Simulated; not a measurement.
Wanted: the native input for a run.

| Quantity | Value |
| --- | --- |
| Task | single point |
| Functional | PBEsol |
| Potentials or basis | built-in PAW |
| Cutoff | 420 eV (not typed: the program's choice for these potentials) |
| k mesh | 8 × 8 × 8 |
| Occupations | fermi-dirac, width 0.05 eV |
| Spin | collinear spin, ferromagnetic start |
| Starting moments | [0.2666666667, 0.2666666667, 0.2666666667, 0.0, 0.0] μB |
| Fixed moment | 0.8 μB |

The system is YbGe2Ru2.

```
Yb Ru Ge
1.0
    -2.10150    2.10150    4.88150
     2.10150   -2.10150    4.88150
     2.10150    2.10150   -4.88150
Yb Ru Ge
1 2 2
Direct
  0.00000 0.00000 0.00000
  0.25000 0.75000 0.50000
  0.75000 0.25000 0.50000
  0.62500 0.62500 0.00000
  0.37500 0.37500 0.00000
```

These files were run (other wordings do the same):

input.yaml

```yaml
crystal:
  lattice:
    - [-2.1015, 2.1015, 4.8815]
    - [2.1015, -2.1015, 4.8815]
    - [2.1015, 2.1015, -4.8815]
  atoms:
    - { symbol: Yb, position: [0.0, 0.0, 0.0], spin: 0.2666666667 }
    - { symbol: Ru, position: [0.25, 0.75, 0.5], spin: 0.2666666667 }
    - { symbol: Ru, position: [0.75, 0.25, 0.5], spin: 0.2666666667 }
    - { symbol: Ge, position: [0.625, 0.625, 0.0] }
    - { symbol: Ge, position: [0.375, 0.375, 0.0] }
hamiltonian:
  xc: pbesol
  pseudopotentials: { kind: paw }
magnetization:
  spin_polarized: true
  initial_magnetization: 0.8
  spin_locking: { lock_magnetization: hard }
kpoints:
  mp_grid: { grid: [8, 8, 8] }
scf:
  occupations: { method: fermi_dirac, width: 0.05 }
  lower_state_search: "off"
output:
  forces: true
  stress: true
  eigenvalues: true
```

Potentials or basis: built-in PAW.

The run is started by

```console
$ dft run input.yaml --threads 2 --pin off --max-ram 5632MiB --backend cpu --events-out ev --progress --plain --runs-dir out
```

It gave:

The pressure is -0.3 GPa and the largest force is 0.750 eV/Å. The net moment is 0.80 μB per cell, the absolute moment is 0.80 μB per cell and the site moments are Yb +0.30; Ru +0.18; Ge +0.01 μB.

Caveat: spin-orbit coupling is left out, which moves the levels of the heavy elements; the cell's inner coordinates are idealised or old, which leaves forces on the atoms; the total moment is fixed, so each spin has its own Fermi level; without U or exact exchange the f levels are misplaced, which can close gaps and shift moments and volumes; the PAW data sets come from PBE, with cores solved anew for the run's functional, which leaves a small shift of forces and pressure; the thresholds are loose for stress.

Run time: 41 s on 2 threads of Arm Neoverse V1, with other jobs on the host, peak memory 0.67 GiB.
